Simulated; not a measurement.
# BrCl: energies, forces and stress near the listed structure, part 2 of 2

Aim: see how energy, forces, stress and gap of BrCl answer to moves of single atoms, random distortions, further strains and shifts, swapped elements, distortions that keep the symmetry, other functionals. Nothing is relaxed unless a step says so.

DFT PBE, scalar-relativistic, plane waves, PAW. Earlier steps stand in the parts before.

### Step 6. Functional and cell changed: PBEsol

The change: strain xx, yy, zz, yz, xz, xy = +2.9, +2.9, +2.9, +0.0, +0.0, +0.0 %.

Contents of input.yaml:

```yaml
crystal:
  lattice:
    - [4.1431621619, -2.5885593162, 0.0]
    - [4.1431621619, 2.5885593162, 0.0]
    - [0.0, 0.0, 8.0496562141]
  atoms:
    - { symbol: Br, position: [0.993857, 0.006143, 0.373476] }
    - { symbol: Br, position: [0.006143, 0.993857, 0.873476] }
    - { symbol: Cl, position: [0.282506, 0.717494, 0.626524] }
    - { symbol: Cl, position: [0.717494, 0.282506, 0.126524] }
basis:
  ecutwfc: 420
kpoints:
  mp_grid: { grid: [6, 6, 4] }
hamiltonian:
  xc: pbesol
scf:
  occupations: { method: gaussian, width: 0.02 }
output:
  forces: true
  stress: true
  eigenvalues: true
```

Log, shortened:

```text
Warning: RAYON_NUM_THREADS=1 ignored (pool sized by the plan → 1); use --threads N
[...]
Pseudopotentials: kind: paw
Pseudopotential: Br, paw, valence charge 7, recommended cutoff 420 eV (normal), Br.paw
Pseudopotential: Cl, paw, valence charge 7, recommended cutoff 420 eV (normal), Cl.paw
Functional definition: PBEsol
[...]
Crystal: 4 atoms, lattice volume = 172.662 Å³
Basis set: ecut = 420 eV, 3355 PW (Γ), exchange–correlation on 72×72×108 points (8 copies of the dense FFT grid, shifted against one another)
Bands: 18, of which v1, the nominal top of the filled ones, is band 14 counted from 1 (13 counted from 0)
Symmetry: 4 space group operations
Space group: Cmc21 (ITA 36), of the structure as read, at distance tolerance 5.6e-5 Å
k-points: 39 of 144 (time reversal used)
[...]
SCF iter   1: F=—  HF=-7594.593281 eV  |F-HF|=—  |Δ(HF+E_count)|=         —  Δρ=3.31e-3  dr2=2.71e-2  ethr=1.77e-3  ⟨swp⟩=6.8  Hψ=4106  notcnv=0
[...]
SCF iter   6: F=-7594.588360 eV  HF=-7594.588360 eV  |F-HF|=7.73e-8  |Δ(HF+E_count)|=   5.09e-7  Δρ=4.12e-6  dr2=3.92e-8  ethr=3.57e-10  ⟨swp⟩=7.1  Hψ=3542  notcnv=0
[...]
SCF converged after 6 iterations
Free energy (F): -7594.588360 eV
[...]
E sigma→0 (E₀):  -7594.588360 eV
Fermi energy:    -0.480823 eV
[...]
--- Forces (eV/Å), atoms counted from 1 ---
  atom   1  Br     0.00000000     0.02296067    -0.05567532
  atom   2  Br     0.00000000    -0.02296067    -0.05567532
  atom   3  Cl     0.00000000     0.85134835     0.05566631
  atom   4  Cl     0.00000000    -0.85134835     0.05566631
[...]
--- Stress (GPa, compression-positive) ---
       -0.131929       0.000000       0.000000
        0.000000      -2.499325       0.000000
        0.000000       0.000000      -4.724933
  P = ⅓ Tr σ = -2.4521 GPa (-24.521 kbar)
--- Band table (eV; the first three rows and the last of 39) ---
  k-point 0: bands = ["-16.6899", "-15.6933", "-15.1020", "-13.5695", "-6.3833", "-5.1521", "-3.5730", "-3.2685", "-3.2582", "-2.9439", "-2.5611", "-2.0967", "-2.0419", "-1.3337", "0.2811", "1.1878", "4.3479", "5.8775"]
[...]
```

Run time: 13 s. Hardware: 1 thread of an Arm CPU, shared host; peak memory 0.38 GiB.

### Step 7. A distortion that keeps the symmetry

The change: strain xx, yy, zz, yz, xz, xy = +5.0, +7.4, +0.2, +0.0, +0.0, +0.0 %; atoms moved by 0.06 Å root mean square, at most 0.07 Å.

Contents of input.yaml:

```yaml
crystal:
  lattice:
    - [4.2281814822, -2.701586517, 0.0]
    - [4.2281814822, 2.701586517, 0.0]
    - [0.0, 0.0, 7.8387205268]
  atoms:
    - { symbol: Br, position: [1.0008398615, -0.0008398615, 0.3703954804] }
    - { symbol: Br, position: [-0.0008398615, 1.0008398615, 0.8703954804] }
    - { symbol: Cl, position: [0.2687250202, 0.7312749798, 0.6296045196] }
    - { symbol: Cl, position: [0.7312749798, 0.2687250202, 0.1296045196] }
basis:
  ecutwfc: 420
kpoints:
  mp_grid: { grid: [6, 6, 4] }
hamiltonian:
  xc: pbe
scf:
  occupations: { method: gaussian, width: 0.02 }
output:
  forces: true
  stress: true
  eigenvalues: true
```

Log, shortened:

```text
Warning: RAYON_NUM_THREADS=1 ignored (pool sized by the plan → 1); use --threads N
[...]
[... 4 set-up lines as earlier in the session ...]
[...]
Crystal: 4 atoms, lattice volume = 179.080 Å³
Basis set: ecut = 420 eV, 3497 PW (Γ), exchange–correlation on 72×72×108 points (8 copies of the dense FFT grid, shifted against one another)
Bands: 18, of which v1, the nominal top of the filled ones, is band 14 counted from 1 (13 counted from 0)
[... 2 set-up lines as earlier in the session ...]
k-points: 39 of 144 (time reversal used)
[...]
SCF iter   1: F=—  HF=-7725.582905 eV  |F-HF|=—  |Δ(HF+E_count)|=         —  Δρ=1.60e-3  dr2=4.98e-3  ethr=1.77e-3  ⟨swp⟩=7.2  Hψ=4197  notcnv=0
[...]
SCF iter   6: F=-7725.583479 eV  HF=-7725.583479 eV  |F-HF|=2.59e-8  |Δ(HF+E_count)|=   1.19e-7  Δρ=3.37e-6  dr2=2.00e-8  ethr=3.57e-10  ⟨swp⟩=6.7  Hψ=3587  notcnv=0
[...]
SCF converged after 6 iterations
Free energy (F): -7725.583479 eV
[...]
E sigma→0 (E₀):  -7725.583479 eV
Fermi energy:    -0.426308 eV
[...]
--- Forces (eV/Å), atoms counted from 1 ---
  atom   1  Br     0.00000000     0.05190753     0.06790613
  atom   2  Br     0.00000000    -0.05190753     0.06790613
  atom   3  Cl     0.00000000     0.23656199    -0.06790624
  atom   4  Cl     0.00000000    -0.23656199    -0.06790624
[...]
--- Stress (GPa, compression-positive) ---
       -0.057782       0.000000       0.000000
        0.000000      -0.645010       0.000000
        0.000000       0.000000      -1.069779
  P = ⅓ Tr σ = -0.5909 GPa (-5.909 kbar)
--- Band table (eV; the first three rows and the last of 39) ---
  k-point 0: bands = ["-17.0604", "-16.0375", "-15.2605", "-13.6183", "-6.7425", "-5.4804", "-3.8970", "-3.4387", "-3.4304", "-3.2052", "-2.7054", "-2.2929", "-2.1812", "-1.4461", "0.4978", "1.3754", "4.1021", "5.7409"]
[...]
```

Wall time 14 s (1 thread of an Arm CPU, shared host); peak memory 0.39 GiB.

### Step 8. One element swapped, cell strained: Br → F, first probe

What differs from the listed cell: F takes all sites of Br, and lengths are scaled by 0.830 as a first guess of the size; strain xx, yy, zz, yz, xz, xy = +2.1, +3.9, +3.2, +0.0, +0.0, +0.0 %; atoms moved by 0.06 Å root mean square, at most 0.08 Å.

Contents of input.yaml:

```yaml
crystal:
  lattice:
    - [3.4096479229, -2.1689233163, 0.0]
    - [3.4096479229, 2.1689233163, 0.0]
    - [0.0, 0.0, 6.698961589]
  atoms:
    - { symbol: F, position: [0.9807606577, 0.0192393423, 0.3688717561] }
    - { symbol: F, position: [0.0192393423, 0.9807606577, 0.8688717561] }
    - { symbol: Cl, position: [0.2857532719, 0.7142467281, 0.6311282439] }
    - { symbol: Cl, position: [0.7142467281, 0.2857532719, 0.1311282439] }
basis:
  ecutwfc: 420
kpoints:
  mp_grid: { grid: [6, 6, 4] }
hamiltonian:
  xc: pbe
scf:
  occupations: { method: gaussian, width: 0.1 }
output:
  forces: true
  stress: true
  eigenvalues: true
```

Log, shortened:

```text
Warning: RAYON_NUM_THREADS=1 ignored (pool sized by the plan → 1); use --threads N
[...]
[... 1 set-up line as earlier in the session ...]
Pseudopotential: F, paw, valence charge 7, recommended cutoff 420 eV (normal), F.paw
[... 2 set-up lines as earlier in the session ...]
[...]
Crystal: 4 atoms, lattice volume = 99.081 Å³
Basis set: ecut = 420 eV, 1955 PW (Γ), exchange–correlation on 60×60×90 points (8 copies of the dense FFT grid, shifted against one another)
Bands: 18, of which v1, the nominal top of the filled ones, is band 14 counted from 1 (13 counted from 0)
[... 1 set-up line as earlier in the session ...]
Space group: Cmc21 (ITA 36), of the structure as read, at distance tolerance 4.6e-5 Å
k-points: 39 of 144 (time reversal used)
[...]
SCF iter   1: F=—  HF=-3770.239941 eV  |F-HF|=—  |Δ(HF+E_count)|=         —  Δρ=4.39e-3  dr2=8.20e-3  ethr=1.77e-3  ⟨swp⟩=5.8  Hψ=3517  notcnv=0
[...]
SCF iter   7: F=-3770.239157 eV  HF=-3770.239157 eV  |F-HF|=3.16e-9  |Δ(HF+E_count)|=   1.10e-7  Δρ=2.42e-6  dr2=4.19e-9  ethr=3.57e-10  ⟨swp⟩=5.1  Hψ=2932  notcnv=0
[...]
SCF converged after 7 iterations
Free energy (F): -3770.239157 eV
[...]
E sigma→0 (E₀):  -3770.239157 eV
Fermi energy:    -1.071996 eV
[...]
--- Forces (eV/Å), atoms counted from 1 ---
  atom   1  F      0.00000000     0.67551585    -0.87831352
  atom   2  F      0.00000000    -0.67551585    -0.87831352
  atom   3  Cl    -0.00000000     0.79063531     0.87832688
  atom   4  Cl    -0.00000000    -0.79063531     0.87832688
[...]
--- Stress (GPa, compression-positive) ---
        0.265009       0.000000       0.000000
        0.000000      -2.737324       0.000000
        0.000000       0.000000      -5.438036
  P = ⅓ Tr σ = -2.6368 GPa (-26.368 kbar)
--- Band table (eV; the first three rows and the last of 39) ---
  k-point 0: bands = ["-23.5062", "-23.3065", "-15.5653", "-14.7921", "-7.3109", "-5.9873", "-4.4213", "-4.3546", "-4.0680", "-3.9966", "-2.8393", "-2.4576", "-2.2045", "-1.7062", "-0.2004", "0.4271", "5.6788", "8.1930"]
[...]
```

Wall time 11 s (1 thread of an Arm CPU, shared host); peak memory 0.35 GiB.

### Step 9. Substitution of an element, cell strained: Br → F

input.yaml, as its differences from that of step 8:

```diff
@@ -13,3 +13,3 @@
 kpoints:
-  mp_grid: { grid: [6, 6, 4] }
+  mp_grid: { grid: [8, 8, 4] }
 hamiltonian:
@@ -17,3 +17,3 @@
 scf:
-  occupations: { method: gaussian, width: 0.1 }
+  occupations: { method: gaussian, width: 0.02 }
 output:
```

Log, shortened:

```text
Warning: RAYON_NUM_THREADS=1 ignored (pool sized by the plan → 1); use --threads N
[...]
[... 4 set-up lines as earlier in the session ...]
[...]
Crystal: 4 atoms, lattice volume = 99.081 Å³
Basis set: ecut = 420 eV, 1955 PW (Γ), exchange–correlation on 60×60×90 points (8 copies of the dense FFT grid, shifted against one another)
Bands: 18, of which v1, the nominal top of the filled ones, is band 14 counted from 1 (13 counted from 0)
[... 2 set-up lines as earlier in the session ...]
k-points: 63 of 256 (time reversal used)
[...]
SCF iter   1: F=—  HF=-3770.239645 eV  |F-HF|=—  |Δ(HF+E_count)|=         —  Δρ=4.38e-3  dr2=8.17e-3  ethr=1.77e-3  ⟨swp⟩=6.0  Hψ=6058  notcnv=0
[...]
SCF iter   7: F=-3770.239063 eV  HF=-3770.239063 eV  |F-HF|=3.30e-9  |Δ(HF+E_count)|=   1.21e-7  Δρ=2.55e-6  dr2=4.65e-9  ethr=3.57e-10  ⟨swp⟩=5.0  Hψ=4622  notcnv=0
[...]
SCF converged after 7 iterations
Free energy (F): -3770.239063 eV
[...]
E sigma→0 (E₀):  -3770.239063 eV
Fermi energy:    -1.066167 eV
[...]
--- Forces (eV/Å), atoms counted from 1 ---
  atom   1  F      0.00000000     0.67552484    -0.87830930
  atom   2  F      0.00000000    -0.67552484    -0.87830930
  atom   3  Cl    -0.00000000     0.79062363     0.87832248
  atom   4  Cl    -0.00000000    -0.79062363     0.87832248
[...]
--- Stress (GPa, compression-positive) ---
        0.264637       0.000000       0.000000
        0.000000      -2.737713       0.000000
        0.000000       0.000000      -5.438436
  P = ⅓ Tr σ = -2.6372 GPa (-26.372 kbar)
--- Band table (eV; the first three rows and the last of 63) ---
  k-point 0: bands = ["-23.5062", "-23.3065", "-15.5654", "-14.7921", "-7.3110", "-5.9874", "-4.4213", "-4.3546", "-4.0681", "-3.9966", "-2.8393", "-2.4576", "-2.2045", "-1.7062", "-0.2004", "0.4270", "5.6788", "8.1930"]
[...]
```

Wall time 18 s (1 thread of an Arm CPU, shared host); peak memory 0.39 GiB.

### Step 10. All points side by side

The summary covers parts 1 to 2.

| step | case | energy (meV/atom) | pressure (GPa) | largest force (eV/Å) | gap on the mesh (eV) |
| --- | --- | --- | --- | --- | --- |
| 2 | a random distortion, cell strained | +0.0 | -2.1 | 0.90 | 1.42 |
| 3 | a distortion that keeps the symmetry | -33.9 | 1.3 | 0.34 | 1.91 |
| 4 | a single atom displaced | +16.0 | -0.1 | 1.19 | 1.47 |
| 5 | a random distortion, cell strained | -23.6 | -1.4 | 0.71 | 1.55 |
| 6 | functional and cell changed: PBEsol | n/a | -2.5 | 0.85 | 1.52 |
| 7 | a distortion that keeps the symmetry | -37.4 | -0.6 | 0.25 | 1.80 |
| 9 | substitution of an element, cell strained: Br → F | n/a | -2.6 | 1.18 | 1.28 |

Energies are counted from step 2, with the smearing taken to zero. Other atoms or functionals have another zero of energy (n/a). 

**Reading.** Among the distorted cells of the listed formula and level the largest force, 1.19 eV/Å, acts on Br1 in step 4. Among the distorted cells of the listed formula and level the gap runs from 1.42 eV to 1.91 eV.

These are semilocal Kohn-Sham gaps, which aren't the measured quantity. Such gaps usually fall short of the measured ones.
